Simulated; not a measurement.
# ScAl3: a listed cell, distorted in several ways

A set of self-consistent runs on ScAl3 under moves of single atoms, random distortions, distortions that keep the symmetry, to map its energy surface near the listed cell.

Program: an electronic-structure code. Level of theory: DFT PBE, scalar-relativistic, plane waves, PAW. These are calculated values, not measurements.

## Step 1: The system as given

Symmetry: Pm-3m, No. 221, cubic system. The conventional cell has a = 4.088 Å, b = 4.088 Å, c = 4.088 Å, α = 90.00°, β = 90.00°, γ = 90.00°. Sc (site symmetry m-3m) has 12 Al at 2.89 Å as nearest neighbours. Al (site symmetry 4/mmm) is surrounded by 4 Sc at 2.89 Å and 8 Al at 2.89 Å.

Coordinates:

```
CELL_PARAMETERS angstrom
4.08781 0.00000 0.00000
0.00000 4.08781 0.00000
0.00000 0.00000 4.08781
ATOMIC_POSITIONS crystal
Sc 0.00000 0.00000 0.00000
Al 0.50000 0.00000 0.50000
Al 0.00000 0.50000 0.50000
Al 0.50000 0.50000 0.00000
```

The structure comes from the Materials Project (structure only).

## Step 2: A distortion that keeps the symmetry

The change: strain xx, yy, zz, yz, xz, xy = -0.4, -0.4, -0.4, +0.0, +0.0, +0.0 %.

input.yaml reads:

```yaml
crystal:
  lattice:
    - [4.0730904663, 0.0, 0.0]
    - [0.0, 4.0730904663, 0.0]
    - [0.0, 0.0, 4.0730904663]
  atoms:
    - { symbol: Sc, position: [0.0, 0.0, 0.0] }
    - { symbol: Al, position: [0.5, 0.0, 0.5] }
    - { symbol: Al, position: [0.0, 0.5, 0.5] }
    - { symbol: Al, position: [0.5, 0.5, 0.0] }
basis:
  ecutwfc: 420
kpoints:
  mp_grid: { grid: [10, 10, 10] }
hamiltonian:
  xc: pbe
scf:
  occupations: { method: gaussian, width: 0.1 }
output:
  forces: true
  stress: true
  eigenvalues: true
```

The run is started by

```
dft run input.yaml --threads 1 --pin off --max-ram 1331MiB --backend cpu --events-out ev --progress --plain --runs-dir out
```

The log of the run (excerpt; [...] marks lines left out):

```text
Warning: RAYON_NUM_THREADS=1 ignored (pool sized by the plan → 1); use --threads N
[...]
Pseudopotentials: kind: paw
Pseudopotential: Sc, paw, valence charge 11, recommended cutoff 420 eV (normal), Sc.paw
Pseudopotential: Al, paw, valence charge 3, recommended cutoff 420 eV (normal), Al.paw
Functional definition: PBE
[...]
Crystal: 4 atoms, lattice volume = 67.573 Å³
Basis set: ecut = 420 eV, 1357 PW (Γ), exchange–correlation on 60×60×60 points (8 copies of the dense FFT grid, shifted against one another)
Bands: 14, of which v1, the nominal top of the filled ones, is band 10 counted from 1 (9 counted from 0)
Symmetry: 48 space group operations
Space group: Pm-3m (ITA 221), of the structure as read, at distance tolerance 4.1e-5 Å
k-points: 56 of 1000
[...]
SCF iter   1: F=—  HF=-3750.129110 eV  |F-HF|=—  |Δ(HF+E_count)|=         —  Δρ=2.84e-3  dr2=1.59e-2  ethr=1.77e-3  ⟨swp⟩=5.4  Hψ=4547  notcnv=0
[...]
SCF iter   6: F=-3750.125180 eV  HF=-3750.125180 eV  |F-HF|=3.91e-10  |Δ(HF+E_count)|=   4.41e-8  Δρ=2.45e-6  dr2=2.61e-9  ethr=5.00e-10  ⟨swp⟩=4.6  Hψ=3094  notcnv=0
[...]
SCF converged after 6 iterations
Free energy (F): -3750.125180 eV
[...]
E sigma→0 (E₀):  -3750.122351 eV
Entropy (-TS):   -0.005659 eV (-1.415 meV/atom)
Fermi energy:    9.384608 eV
[...]
--- Forces (eV/Å), atoms counted from 1 ---
  atom   1  Sc     0.00000000     0.00000000     0.00000000
  atom   2  Al     0.00000000    -0.00000000    -0.00000000
  atom   3  Al     0.00000000     0.00000000    -0.00000000
  atom   4  Al     0.00000000    -0.00000000    -0.00000000
[...]
--- Stress (GPa, compression-positive) ---
        2.138879       0.000000       0.000000
        0.000000       2.138879       0.000000
        0.000000       0.000000       2.138879
  P = ⅓ Tr σ = 2.1389 GPa (21.389 kbar)
--- Band table (eV; the first three rows and the last of 56) ---
  k-point 0: bands = ["-39.5658", "-18.2723", "-18.2723", "-18.2723", "-0.7104", "6.7367", "6.7367", "7.5484", "7.5484", "7.5484", "10.6218", "10.6793", "10.6793", "10.6793"]
[...]
```

It took 6.2 s on 1 thread of an x86-64 CPU, shared host; peak memory 0.37 GiB.

## Step 3: Changed: mp_grid.grid [3, 3, 3], chi_scale 0.1

input.yaml: that of step 2 with these lines changed.

```diff
@@ -13,3 +13,3 @@
 kpoints:
-  mp_grid: { grid: [10, 10, 10] }
+  mp_grid: { grid: [3, 3, 3] }
 hamiltonian:
@@ -18,5 +18,6 @@
   occupations: { method: gaussian, width: 0.1 }
+  initial_density: { chi_scale: 0.1 }
 output:
   forces: true
+  eigenvalues: true
   stress: true
-  eigenvalues: true
```

The run is started by

```
dft run input.yaml --threads 1 --pin off --max-ram 1331MiB --backend cpu --events-out ev --progress --plain --runs-dir out
```

The log of the run (excerpt; [...] marks lines left out):

```text
Warning: RAYON_NUM_THREADS=1 ignored (pool sized by the plan → 1); use --threads N
[...]
[... 4 set-up lines as earlier in the session ...]
[...]
Crystal: 4 atoms, lattice volume = 67.573 Å³
Basis set: ecut = 420 eV, 1357 PW (Γ), exchange–correlation on 60×60×60 points (8 copies of the dense FFT grid, shifted against one another)
Bands: 14, of which v1, the nominal top of the filled ones, is band 10 counted from 1 (9 counted from 0)
[... 2 set-up lines as earlier in the session ...]
k-points: 4 of 27
[...]
SCF iter   1: F=—  HF=-3750.214274 eV  |F-HF|=—  |Δ(HF+E_count)|=         —  Δρ=2.73e-2  dr2=8.79e-1  ethr=3.10e-3  ⟨swp⟩=5.0  Hψ=310  notcnv=0
[...]
SCF iter   7: F=-3749.954333 eV  HF=-3749.954333 eV  |F-HF|=3.00e-11  |Δ(HF+E_count)|=   2.52e-9  Δρ=2.16e-6  dr2=2.59e-9  ethr=5.00e-10  ⟨swp⟩=4.5  Hψ=200  notcnv=0
[...]
SCF converged after 7 iterations
Free energy (F): -3749.954333 eV
[...]
E sigma→0 (E₀):  -3749.946481 eV
Entropy (-TS):   -0.015704 eV (-3.926 meV/atom)
Fermi energy:    9.247622 eV
[...]
--- Forces (eV/Å), atoms counted from 1 ---
  atom   1  Sc    -0.00000000     0.00000000    -0.00000000
  atom   2  Al    -0.00000000    -0.00000000     0.00000000
  atom   3  Al     0.00000000     0.00000000     0.00000000
  atom   4  Al    -0.00000000    -0.00000000    -0.00000000
[...]
--- Stress (GPa, compression-positive) ---
        2.207818       0.000000       0.000000
        0.000000       2.207818       0.000000
        0.000000       0.000000       2.207818
  P = ⅓ Tr σ = 2.2078 GPa (22.078 kbar)
--- Band table (eV) ---
  k-point 0: bands = ["-39.5130", "-18.2247", "-18.2247", "-18.2247", "-0.7013", "6.7350", "6.7350", "7.5600", "7.5600", "7.5600", "10.6460", "10.6991", "10.6991", "10.6991"]
[...]
```

Wall time 1.6 s (1 thread of an x86-64 CPU, shared host); peak memory 0.28 GiB.

```tsv
run	ending	energy change	pressure (GPa)	gap (eV)	force (eV/Å)	cycles	time
step 2	converged	0	2.1	0.00	0.00	6	6.2 s
variant	converged	+42.7 meV/atom	2.2	0.00	0.00	7	1.6 s
```

Changing the k-point mesh and start moves the energy by +42.7 meV/atom. The energy is not variational in the mesh, so the sign tells nothing. Of the settings changed, the mesh is the one that moves energies this far. Cost: 7 SCF cycles against 6, 1.6 s against 6.2 s. These settings are too coarse to quote as the system's properties.

## Step 4: A single atom displaced

Against the listed cell: atom 1 (Sc) moved by 0.23 Å.

input.yaml reads:

```yaml
crystal:
  lattice:
    - [4.08780657, 0.0, 0.0]
    - [0.0, 4.08780657, 0.0]
    - [0.0, 0.0, 4.08780657]
  atoms:
    - { symbol: Sc, position: [0.0, 0.0, 0.0550417433] }
    - { symbol: Al, position: [0.5, 0.0, 0.5] }
    - { symbol: Al, position: [0.0, 0.5, 0.5] }
    - { symbol: Al, position: [0.5, 0.5, 0.0] }
basis:
  ecutwfc: 420
kpoints:
  mp_grid: { grid: [10, 10, 10] }
hamiltonian:
  xc: pbe
scf:
  occupations: { method: gaussian, width: 0.1 }
output:
  forces: true
  stress: true
  eigenvalues: true
  populations: true
```

The run is started by

```
dft run input.yaml --threads 1 --pin off --max-ram 1331MiB --backend cpu --events-out ev --progress --plain --runs-dir out
```

The log of the run (excerpt; [...] marks lines left out):

```text
Warning: RAYON_NUM_THREADS=1 ignored (pool sized by the plan → 1); use --threads N
[...]
[... 4 set-up lines as earlier in the session ...]
[...]
Crystal: 4 atoms, lattice volume = 68.308 Å³
Basis set: ecut = 420 eV, 1357 PW (Γ), exchange–correlation on 60×60×60 points (8 copies of the dense FFT grid, shifted against one another)
Bands: 14, of which v1, the nominal top of the filled ones, is band 10 counted from 1 (9 counted from 0)
Symmetry: 8 space group operations
Space group: P4mm (ITA 99), of the structure as read, at distance tolerance 4.1e-5 Å
k-points: 126 of 1000 (time reversal used)
[...]
Free energy (F): -3749.886267 eV
[...]
E sigma→0 (E₀):  -3749.883143 eV
Entropy (-TS):   -0.006247 eV (-1.562 meV/atom)
Fermi energy:    9.246967 eV
[...]
--- Forces (eV/Å), atoms counted from 1 ---
  atom   1  Sc    -0.00000000     0.00000000    -2.19683095
  atom   2  Al     0.00000000     0.00000000     0.98694899
  atom   3  Al     0.00000000     0.00000000     0.98694899
  atom   4  Al     0.00000000     0.00000000     0.22293376
[...]
--- Stress (GPa, compression-positive) ---
        2.326950       0.000000      -0.000000
        0.000000       2.326950       0.000000
       -0.000000       0.000000       2.611049
  P = ⅓ Tr σ = 2.4216 GPa (24.216 kbar)
--- Band table (eV; the first three rows and the last of 126) ---
  k-point 0: bands = ["-39.7000", "-18.4114", "-18.4114", "-18.4100", "-0.7709", "6.5818", "6.5885", "7.4197", "7.4197", "7.5244", "10.4951", "10.5276", "10.5276", "10.5347"]
[...]
--- Löwdin populations: 4 sites ---
  site symbol       q [e]
     0     Sc     10.5879
     1     Al      3.1026
     2     Al      3.1026
     3     Al      3.0952
  spilling = 0.005585 (of n_electrons = 20.000000)
```

Wall time 26 s (1 thread of an x86-64 CPU, shared host); peak memory 0.44 GiB.

By site:

```tsv
atom	Löwdin electrons
Sc1	10.59
Al2	3.10
Al3	3.10
Al4	3.10
```

## Step 5: Changing settings: basis.precision f64, eigensolver.kind davidson, spin_polarized true

input.yaml: that of step 4 with these lines changed.

```diff
@@ -12,2 +12,3 @@
   ecutwfc: 420
+  precision: f64
 kpoints:
@@ -18,6 +19,8 @@
   occupations: { method: gaussian, width: 0.1 }
+  eigensolver: { kind: davidson }
 output:
   forces: true
+  eigenvalues: true
   stress: true
-  eigenvalues: true
-  populations: true
+magnetization:
+  spin_polarized: true
```

The run is started by

```
dft run input.yaml --threads 1 --pin off --max-ram 1331MiB --backend cpu --events-out ev --progress --plain --runs-dir out
```

The log of the run (excerpt; [...] marks lines left out):

```text
Warning: RAYON_NUM_THREADS=1 ignored (pool sized by the plan → 1); use --threads N
band count auto-derived: 15 (N_el = 20.0; filled up to band 10; 14 by the electrons, moments and atoms)
[...]
[... 4 set-up lines as earlier in the session ...]
[...]
Crystal: 4 atoms, lattice volume = 68.308 Å³
Basis set: ecut = 420 eV, 1357 PW (Γ), exchange–correlation on 60×60×60 points (8 copies of the dense FFT grid, shifted against one another)
Bands: 15, of which v1, the nominal top of the filled ones, is band 10 counted from 1 (9 counted from 0)
[... 2 set-up lines as earlier in the session ...]
k-points: 126 of 1000 (time reversal used)
[...]
Per-site moments (μB) at R_I (Å): [(0.0, 1.128619132166203), (0.0, 1.128619132166203), (0.0, 1.128619132166203), (0.0, 1.1923377451531925)]
Free energy (F): -3749.886267 eV
[...]
E sigma→0 (E₀):  -3749.883143 eV
Entropy (-TS):   -0.006248 eV (-1.562 meV/atom)
Fermi energy:    9.246981 eV
[...]
--- Forces (eV/Å), atoms counted from 1 ---
  atom   1  Sc    -0.00000000     0.00000000    -2.19681318
  atom   2  Al     0.00000000     0.00000000     0.98694171
  atom   3  Al     0.00000000     0.00000000     0.98694171
  atom   4  Al     0.00000000     0.00000000     0.22294521
[...]
--- Stress (GPa, compression-positive) ---
        2.326995       0.000000      -0.000000
        0.000000       2.326995       0.000000
       -0.000000       0.000000       2.611154
  P = ⅓ Tr σ = 2.4217 GPa (24.217 kbar)
--- Band table (eV; the first three rows and the last of 252) ---
  k-point 0 ↑: bands = ["-39.6999", "-18.4113", "-18.4113", "-18.4099", "-0.7709", "6.5818", "6.5885", "7.4197", "7.4197", "7.5244", "10.4951", "10.5276", "10.5276", "10.5348", "13.6457"]
[...]
```

It took 54 s on 1 thread of an x86-64 CPU, shared host; peak memory 0.45 GiB.

```tsv
run	ending	energy change	pressure (GPa)	gap (eV)	force (eV/Å)	cycles	time
step 4	converged	0	2.4	0.00	2.20	6	26 s
variant	converged	0.0 meV/atom	2.4	0.00	2.20	11	54 s
```


## Step 6: A random distortion, cell strained

What differs from the listed cell: strain xx, yy, zz, yz, xz, xy = +3.3, +0.9, +2.8, -0.3, +0.0, -2.0 %; atoms moved by 0.06 Å root mean square, at most 0.08 Å.

input.yaml reads:

```yaml
crystal:
  lattice:
    - [4.2213960887, -0.0817561314, -0.0002452684]
    - [-0.0817561314, 4.1246377072, -0.0109553216]
    - [-0.0002452684, -0.0109553216, 4.2010796901]
  atoms:
    - { symbol: Sc, position: [-0.0109716542, 0.003615631, -0.003730607] }
    - { symbol: Al, position: [0.5018983286, 0.0134693262, 0.503664557] }
    - { symbol: Al, position: [0.0105386591, 0.5020744621, 0.5039899148] }
    - { symbol: Al, position: [0.4985346665, 0.4808405807, -0.003926311] }
basis:
  ecutwfc: 420
kpoints:
  mp_grid: { grid: [10, 10, 10] }
hamiltonian:
  xc: pbe
scf:
  occupations: { method: gaussian, width: 0.1 }
output:
  forces: true
  stress: true
  eigenvalues: true
```

The run is started by

```
dft run input.yaml --threads 1 --pin off --max-ram 1331MiB --backend cpu --events-out ev --progress --plain --runs-dir out
```

The log of the run (excerpt; [...] marks lines left out):

```text
Warning: RAYON_NUM_THREADS=1 ignored (pool sized by the plan → 1); use --threads N
[...]
[... 4 set-up lines as earlier in the session ...]
[...]
Crystal: 4 atoms, lattice volume = 73.119 Å³
Basis set: ecut = 420 eV, 1403 PW (Γ), exchange–correlation on 60×60×60 points (8 copies of the dense FFT grid, shifted against one another)
Bands: 14, of which v1, the nominal top of the filled ones, is band 10 counted from 1 (9 counted from 0)
Symmetry: 1 space group operations
Space group: P1 (ITA 1), of the structure as read, at distance tolerance 4.2e-5 Å
k-points: 504 of 1000 (time reversal used)
[...]
SCF iter   1: F=—  HF=-3750.006846 eV  |F-HF|=—  |Δ(HF+E_count)|=         —  Δρ=2.30e-3  dr2=1.09e-2  ethr=1.77e-3  ⟨swp⟩=5.5  Hψ=41824  notcnv=0
[...]
SCF iter   6: F=-3750.004432 eV  HF=-3750.004432 eV  |F-HF|=2.28e-9  |Δ(HF+E_count)|=   3.56e-8  Δρ=3.37e-6  dr2=6.38e-9  ethr=5.00e-10  ⟨swp⟩=4.9  Hψ=28974  notcnv=0
[...]
SCF converged after 6 iterations
Free energy (F): -3750.004432 eV
[...]
E sigma→0 (E₀):  -3750.000052 eV
Entropy (-TS):   -0.008760 eV (-2.190 meV/atom)
Fermi energy:    8.500173 eV
[...]
--- Forces (eV/Å), atoms counted from 1 ---
  atom   1  Sc     0.33714158    -0.30207165     0.21827834
  atom   2  Al    -0.15492624    -0.29183999    -0.16295237
  atom   3  Al    -0.14784104     0.05792938    -0.16147111
  atom   4  Al    -0.03437403     0.53597935     0.10614266
[...]
--- Stress (GPa, compression-positive) ---
       -4.700439       2.030378       0.083179
        2.030378      -2.013123       0.442753
        0.083179       0.442753      -4.531258
  P = ⅓ Tr σ = -3.7483 GPa (-37.483 kbar)
--- Band table (eV; the first three rows and the last of 504) ---
  k-point 0: bands = ["-40.6964", "-19.3866", "-19.3763", "-19.3614", "-1.1573", "5.8397", "6.0715", "6.5942", "6.6733", "6.9869", "9.6806", "9.7251", "9.8101", "9.8554"]
[...]
```

It took 86 s on 1 thread of an x86-64 CPU, shared host; peak memory 0.83 GiB.

Sizes of the forces (eV/Å): Sc1 0.50, Al2 0.37, Al3 0.23, Al4 0.55.

## Step 7: A random distortion, cell strained

The change: strain xx, yy, zz, yz, xz, xy = +3.8, +2.6, +1.0, +0.9, -0.6, -2.0 %; atoms moved by 0.15 Å root mean square, at most 0.20 Å.

input.yaml reads:

```yaml
crystal:
  lattice:
    - [4.242121268, -0.0817561314, -0.0240363026]
    - [-0.0817561314, 4.1944574434, 0.0387932843]
    - [-0.0240363026, 0.0387932843, 4.1291342944]
  atoms:
    - { symbol: Sc, position: [0.0162287522, -0.0316575645, 0.0185502907] }
    - { symbol: Al, position: [0.514039314, 0.0256470061, 0.4620676768] }
    - { symbol: Al, position: [-0.0224227831, 0.5204902063, 0.5025930777] }
    - { symbol: Al, position: [0.4921547169, 0.4855203521, 0.0167889549] }
basis:
  ecutwfc: 420
kpoints:
  mp_grid: { grid: [10, 10, 10] }
hamiltonian:
  xc: pbe
scf:
  occupations: { method: gaussian, width: 0.1 }
output:
  forces: true
  stress: true
  eigenvalues: true
```

The run is started by

```
dft run input.yaml --threads 1 --pin off --max-ram 1331MiB --backend cpu --events-out ev --progress --plain --runs-dir out
```

The log of the run (excerpt; [...] marks lines left out):

```text
Warning: RAYON_NUM_THREADS=1 ignored (pool sized by the plan → 1); use --threads N
[...]
[... 4 set-up lines as earlier in the session ...]
[...]
Crystal: 4 atoms, lattice volume = 73.435 Å³
Basis set: ecut = 420 eV, 1407 PW (Γ), exchange–correlation on 60×60×60 points (8 copies of the dense FFT grid, shifted against one another)
Bands: 14, of which v1, the nominal top of the filled ones, is band 10 counted from 1 (9 counted from 0)
[... 2 set-up lines as earlier in the session ...]
k-points: 504 of 1000 (time reversal used)
[...]
SCF iter   1: F=—  HF=-3749.686853 eV  |F-HF|=—  |Δ(HF+E_count)|=         —  Δρ=2.15e-3  dr2=8.41e-3  ethr=1.77e-3  ⟨swp⟩=5.5  Hψ=42176  notcnv=0
[...]
SCF iter   6: F=-3749.684980 eV  HF=-3749.684980 eV  |F-HF|=1.07e-9  |Δ(HF+E_count)|=   4.14e-8  Δρ=3.82e-6  dr2=7.59e-9  ethr=5.00e-10  ⟨swp⟩=4.6  Hψ=26494  notcnv=0
[...]
SCF converged after 6 iterations
Free energy (F): -3749.684980 eV
[...]
E sigma→0 (E₀):  -3749.680358 eV
Entropy (-TS):   -0.009244 eV (-2.311 meV/atom)
Fermi energy:    8.424307 eV
[...]
--- Forces (eV/Å), atoms counted from 1 ---
  atom   1  Sc    -0.46139312     1.20599892    -1.15675913
  atom   2  Al    -0.12633386    -0.68891713     1.27267750
  atom   3  Al     0.39963480    -0.77466714     0.43294251
  atom   4  Al     0.18808548     0.25759300    -0.54885823
[...]
--- Stress (GPa, compression-positive) ---
       -4.113069       1.789976       0.971161
        1.789976      -2.163145      -2.556745
        0.971161      -2.556745      -0.267374
  P = ⅓ Tr σ = -2.1812 GPa (-21.812 kbar)
--- Band table (eV; the first three rows and the last of 504) ---
  k-point 0: bands = ["-40.7520", "-19.4517", "-19.4305", "-19.4256", "-1.1989", "5.7128", "5.9636", "6.4784", "6.7509", "6.9780", "9.4946", "9.6444", "9.7050", "9.8181"]
[...]
```

Wall time 89 s (1 thread of an x86-64 CPU, shared host); peak memory 0.83 GiB.

Sizes of the forces (eV/Å): Sc1 1.73, Al2 1.45, Al3 0.97, Al4 0.63.

## Step 8: A change within the space group

The change: strain xx, yy, zz, yz, xz, xy = -1.6, -1.6, -1.6, +0.0, +0.0, +0.0 %.

input.yaml reads:

```yaml
crystal:
  lattice:
    - [4.0232192262, 0.0, 0.0]
    - [0.0, 4.0232192262, 0.0]
    - [0.0, 0.0, 4.0232192262]
  atoms:
    - { symbol: Sc, position: [0.0, 0.0, 0.0] }
    - { symbol: Al, position: [0.5, 0.0, 0.5] }
    - { symbol: Al, position: [0.0, 0.5, 0.5] }
    - { symbol: Al, position: [0.5, 0.5, 0.0] }
basis:
  ecutwfc: 420
kpoints:
  mp_grid: { grid: [10, 10, 10] }
hamiltonian:
  xc: pbe
scf:
  occupations: { method: gaussian, width: 0.1 }
output:
  forces: true
  stress: true
  eigenvalues: true
  populations: true
```

The run is started by

```
dft run input.yaml --threads 1 --pin off --max-ram 1331MiB --backend cpu --events-out ev --progress --plain --runs-dir out
```

The log of the run (excerpt; [...] marks lines left out):

```text
Warning: RAYON_NUM_THREADS=1 ignored (pool sized by the plan → 1); use --threads N
[...]
[... 4 set-up lines as earlier in the session ...]
[...]
Crystal: 4 atoms, lattice volume = 65.121 Å³
Basis set: ecut = 420 eV, 1309 PW (Γ), exchange–correlation on 54×54×54 points (8 copies of the dense FFT grid, shifted against one another)
Bands: 14, of which v1, the nominal top of the filled ones, is band 10 counted from 1 (9 counted from 0)
[... 1 set-up line as earlier in the session ...]
Space group: Pm-3m (ITA 221), of the structure as read, at distance tolerance 4.0e-5 Å
k-points: 56 of 1000
[...]
SCF iter   1: F=—  HF=-3750.068535 eV  |F-HF|=—  |Δ(HF+E_count)|=         —  Δρ=2.98e-3  dr2=1.70e-2  ethr=1.77e-3  ⟨swp⟩=5.4  Hψ=4568  notcnv=0
[...]
Free energy (F): -3750.064293 eV
[...]
E sigma→0 (E₀):  -3750.061844 eV
Entropy (-TS):   -0.004898 eV (-1.224 meV/atom)
Fermi energy:    9.801906 eV
[...]
--- Forces (eV/Å), atoms counted from 1 ---
  atom   1  Sc     0.00000000     0.00000000     0.00000000
  atom   2  Al     0.00000000    -0.00000000    -0.00000000
  atom   3  Al     0.00000000     0.00000000    -0.00000000
  atom   4  Al     0.00000000     0.00000000    -0.00000000
[...]
--- Stress (GPa, compression-positive) ---
        5.932899      -0.000000      -0.000000
       -0.000000       5.932899       0.000000
        0.000000       0.000000       5.932899
  P = ⅓ Tr σ = 5.9329 GPa (59.329 kbar)
--- Band table (eV; the first three rows and the last of 56) ---
  k-point 0: bands = ["-39.0230", "-17.7445", "-17.7445", "-17.7445", "-0.4887", "7.1059", "7.1059", "7.9478", "7.9478", "7.9478", "11.0303", "11.1134", "11.1134", "11.1134"]
[...]
--- Löwdin populations: 4 sites ---
  site symbol       q [e]
     0     Sc     10.6227
     1     Al      3.0883
     2     Al      3.0883
     3     Al      3.0883
  spilling = 0.005619 (of n_electrons = 20.000000)
```

It took 8.4 s on 1 thread of an x86-64 CPU, shared host; peak memory 0.36 GiB.

Site by site:

```tsv
atom	Löwdin electrons
Sc1	10.62
Al2	3.09
Al3	3.09
Al4	3.09
```

## Step 9: Results

| step | case | energy (meV/atom) | pressure (GPa) | largest force (eV/Å) | gap on the mesh (eV) |
| --- | --- | --- | --- | --- | --- |
| 2 | a distortion that keeps the symmetry | +0.0 | 2.1 | 0.00 | 0.00 |
| 4 | a single atom displaced | +59.8 | 2.4 | 2.20 | 0.00 |
| 6 | a random distortion, cell strained | +30.6 | -3.7 | 0.55 | 0.00 |
| 7 | a random distortion, cell strained | +110.5 | -2.2 | 1.73 | 0.00 |
| 8 | a change within the space group | +15.1 | 5.9 | 0.00 | 0.00 |

Energies are counted from step 2, with the smearing taken to zero. A gap of 0.00 means none on the mesh at this level.

Among the distorted cells of the listed formula and level the largest force, 2.20 eV/Å, acts on Sc1 in step 4. The distorted cells of the listed formula and level show no gap on the mesh.
